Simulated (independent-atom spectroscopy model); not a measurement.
# BRh: what X-rays and electrons would show

Aim: from the formula and density of BRh, work out its X-ray refractive index, its thin-foil X-ray spectrum, its core-loss edges and its fluorescence spectrum.

The numbers are computed with independent-atom spectroscopy model (version 2): independent atoms, textbook formulas over atomic cross sections; no chemical shifts or fine structure; level and line energies, yields and scattering factors come from tables.

### Step 1. Composition and density

- formula: BRh
- density: 9.336 g/cm³ (from a DFT-relaxed cell)
- molar mass: 113.72 g/mol
- atoms per volume: 98.9 per nm³

| element | atoms (%) | mass (%) |
| --- | --- | --- |
| B | 50.0 | 9.5 |
| Rh | 50.0 | 90.5 |

### Step 2. δ and β against photon energy

Model: refractive index n = 1 - delta + i beta from Henke atomic scattering factors, independent atoms (rough under about 100 eV); 1/e length of the intensity, critical angle sqrt(2 delta) where beta is under 0.3 delta.

Settings:

```json
{
  "elements": ["B", "Rh"],
  "counts": [1, 1],
  "density": 9.336,
  "photon_energy": [91.84, 277.0, 392.4, 580.0, 676.8, 744.0, 790.0, 1486.7, 4510.8, 6930.3, 20600.0]
}
```

Units: density in g/cm³, photon_energy in eV.

Result record (digits trimmed):

```text
{
  "status": "converged",
  "delta": [0.097062, 0.0065449, 0.0028478, 0.0030103, 0.0026589, 0.0023581, 0.0021615, 0.00068321, 8.1557e-05, 3.5613e-05, 3.8731e-06],
  "beta": [0.022768, 0.0028794, 0.0048361, 0.0025824, 0.0017638, 0.001334, 0.0011104, 0.0001425, 1.5992e-05, 3.3379e-06, 5.6158e-08],
  "attenuation_length [um]": [0.047184, 0.1237, 0.051991, 0.065873, 0.082649, 0.099412, 0.11247, 0.46573, 1.3677, 4.2651, 85.286],
  "critical_angle [deg]": [25.244, "-", "-", "-", "-", "-", "-", 2.118, 0.73176, 0.48355, 0.15947],
  "electron_density [1/A^3]": 2.472
}
```

As a table, with the wavelength and the ratio β/δ:

| energy (eV) | λ (nm) | δ | β | β/δ | 1/e length (μm) |
| --- | --- | --- | --- | --- | --- |
| 91.840 | 13.50 | 0.0971 | 0.0228 | 0.23 | 0.0472 |
| 277.00 | 4.476 | 0.00654 | 0.00288 | 0.44 | 0.124 |
| 392.40 | 3.160 | 0.00285 | 0.00484 | 1.7 | 0.0520 |
| 580.00 | 2.138 | 0.00301 | 0.00258 | 0.86 | 0.0659 |
| 676.80 | 1.832 | 0.00266 | 0.00176 | 0.66 | 0.0826 |
| 744.00 | 1.666 | 0.00236 | 0.00133 | 0.57 | 0.0994 |
| 790.00 | 1.569 | 0.00216 | 0.00111 | 0.51 | 0.112 |
| 1486.7 | 0.8340 | 6.83e-04 | 1.42e-04 | 0.21 | 0.466 |
| 4510.8 | 0.2749 | 8.16e-05 | 1.60e-05 | 0.20 | 1.37 |
| 6930.3 | 0.1789 | 3.56e-05 | 3.34e-06 | 0.094 | 4.27 |
| 20600 | 0.06019 | 3.87e-06 | 5.62e-08 | 0.014 | 85.3 |

### Step 3. X-ray lines from a thin foil

Model: thin-foil X-ray emission: photons = atoms x relativistic binary-encounter-Bethe cross section (averaged denominator) with Coster-Kronig feeding x tabulated yield and branching; no absorption or detector response; main K, L (from Ca) and M (from Gd) lines over 0.5 percent, close pairs merged.

Settings:

```json
{
  "elements": ["B", "Rh"],
  "counts": [1, 1],
  "density": 9.336,
  "beam_energy": 80.0,
  "range_end": 20
}
```

Units: density in g/cm³, beam_energy in keV, range_end in keV.

Result record (digits trimmed):

```text
{
  "status": "converged",
  "line_element": ["B", "Rh", "Rh", "Rh", "Rh", "Rh", "Rh", "Rh", "Rh", "Rh"],
  "line_name": ["Ka1+2", "Ll", "Ln", "La1+2", "Lb1", "Lb3+4", "Lb6", "Lb2+15", "Lg1", "Lg2+3"],
  "line_energy [keV]": [0.1833, 2.3767, 2.519, 2.6963, 2.8344, 2.9065, 2.9228, 3.0013, 3.1436, 3.364],
  "line_intensity [% of strongest]": [31.551, 3.7388, 1.0972, 100.0, 36.23, 8.3823, 0.68664, 6.6843, 2.4677, 1.4424]
}
```

Spectrum (EDX), without widths or background.

```
 B Kα1+2 0.1833      31.6 ##########
    Rh Lℓ 2.377      3.74 #
    Rh Lη 2.519      1.10 
 Rh Lα1+2 2.696       100 ################################
   Rh Lβ1 2.834      36.2 ############
 Rh Lβ3+4 2.906      8.38 ###
   Rh Lβ6 2.923     0.687 
Rh Lβ2+15 3.001      6.68 ##
   Rh Lγ1 3.144      2.47 #
 Rh Lγ2+3 3.364      1.44
```
(% of the strongest)

### Step 4. EELS edges

Model: core-loss signal of a thin specimen = atoms x partial cross section (first Born, Dirac-Hartree-Slater continuum), each subshell from its own tabulated edge; single scattering, no white lines; K, p, d and f edges from 35 to 3200 eV, the lower partner alone where a pair is split widely.

Settings:

```json
{
  "elements": ["B", "Rh"],
  "counts": [1, 1],
  "density": 9.336,
  "beam_energy": 100,
  "collection_angle": 20,
  "window": 50
}
```

Units: density in g/cm³, beam_energy in keV, collection_angle in mrad, window in eV.

Result record (digits trimmed):

```text
{
  "status": "converged",
  "edge_element": ["Rh", "B", "Rh", "Rh", "Rh"],
  "edge_name": ["N23", "K", "M45", "M3", "L3"],
  "edge_energy [eV]": [47.3, 188.0, 307.2, 496.5, 3004.0],
  "edge_cross_section [b]": [96349.0, 11022.0, 7801.4, 1093.3, 19.295],
  "edge_signal [% of strongest]": [100.0, 11.44, 8.097, 1.1347, 0.020026]
}
```

Spectrum (EELS), without widths or background.

```
Rh N23 47.30       100 ################################
   B K 188.0      11.4 ########################
Rh M45 307.2      8.10 #######################
 Rh M3 496.5      1.13 ################
  Rh L3 3004    0.0200 ##
```
(bars on a logarithmic scale, % of the strongest)

### Step 5. X-ray fluorescence of a thick sample

Model: primary fluorescence of a thick sample under monochromatic X-rays (Sherman equation, cascade cross sections of xraylib); no secondary enhancement or detector response; lines over 1 keV and 0.3 percent, close pairs merged; depth is the 1/e depth of the way in and out.

Settings:

```json
{
  "elements": ["B", "Rh"],
  "counts": [1, 1],
  "density": 9.336,
  "photon_energy": 22.163,
  "incidence_angle": 45,
  "take_off_angle": 45
}
```

Units: density in g/cm³, photon_energy in keV, incidence_angle in degrees, take_off_angle in degrees.

Result record (digits trimmed):

```text
{
  "status": "converged",
  "line_element": ["Rh", "Rh", "Rh", "Rh", "Rh", "Rh", "Rh", "Rh", "Rh"],
  "line_name": ["Ll", "Ln", "La1+2", "Lb1", "Lb3+4", "Lb6", "Lb2+15", "Lg1", "Lg2+3"],
  "line_energy [keV]": [2.3767, 2.519, 2.6963, 2.8344, 2.9065, 2.9228, 3.0013, 3.1436, 3.364],
  "line_intensity [% of strongest]": [2.7475, 0.86637, 100.0, 38.118, 26.356, 0.83497, 8.6654, 1.0127, 1.4279],
  "line_depth [um]": [1.0295, 1.1868, 1.4009, 1.5815, 1.6806, 1.7035, 1.8161, 0.61685, 0.52914]
}
```

Spectrum (XRF); heights are relative areas.

```
    Rh Lℓ 2.377      2.75 #
    Rh Lη 2.519     0.866 
 Rh Lα1+2 2.696       100 ################################
   Rh Lβ1 2.834      38.1 ############
 Rh Lβ3+4 2.906      26.4 ########
   Rh Lβ6 2.923     0.835 
Rh Lβ2+15 3.001      8.67 ###
   Rh Lγ1 3.144      1.01 
 Rh Lγ2+3 3.364      1.43
```
(% of the strongest)

### Step 6. Outcome

| quantity | value |
| --- | --- |
| δ, β at 20600 eV | 3.87e-06, 5.62e-08 |
| 1/e length at 20600 eV | 85.3 μm |
| critical angle there | 0.159° |
| strongest thin-foil line | Rh Lα1+2, 2.696 keV |
| strongest loss edge | Rh N23, 47.30 eV |
| strongest fluorescence line | Rh Lα1+2, 2.696 keV |
| depth of that line | 1.40 μm |

β rises between 277.0 and 392.4 eV, so an absorption edge lies between them. The strongest feature of the thin-foil spectrum is Rh Lα1+2 at 2.696 keV. With 50 % of the atoms, Rh carries 84 % of the listed signal. In the loss spectrum the strongest is Rh N23 at 47.30 eV; Rh gives 91 % of the summed signal with 50 % of the atoms. In the fluorescence the strongest is Rh Lα1+2 at 2.696 keV; Rh gives 100 % of the summed signal with 50 % of the atoms. B shows nothing within the model's range and threshold. Bonding is absent from the model, so shifts and fine structure near edges are missing.
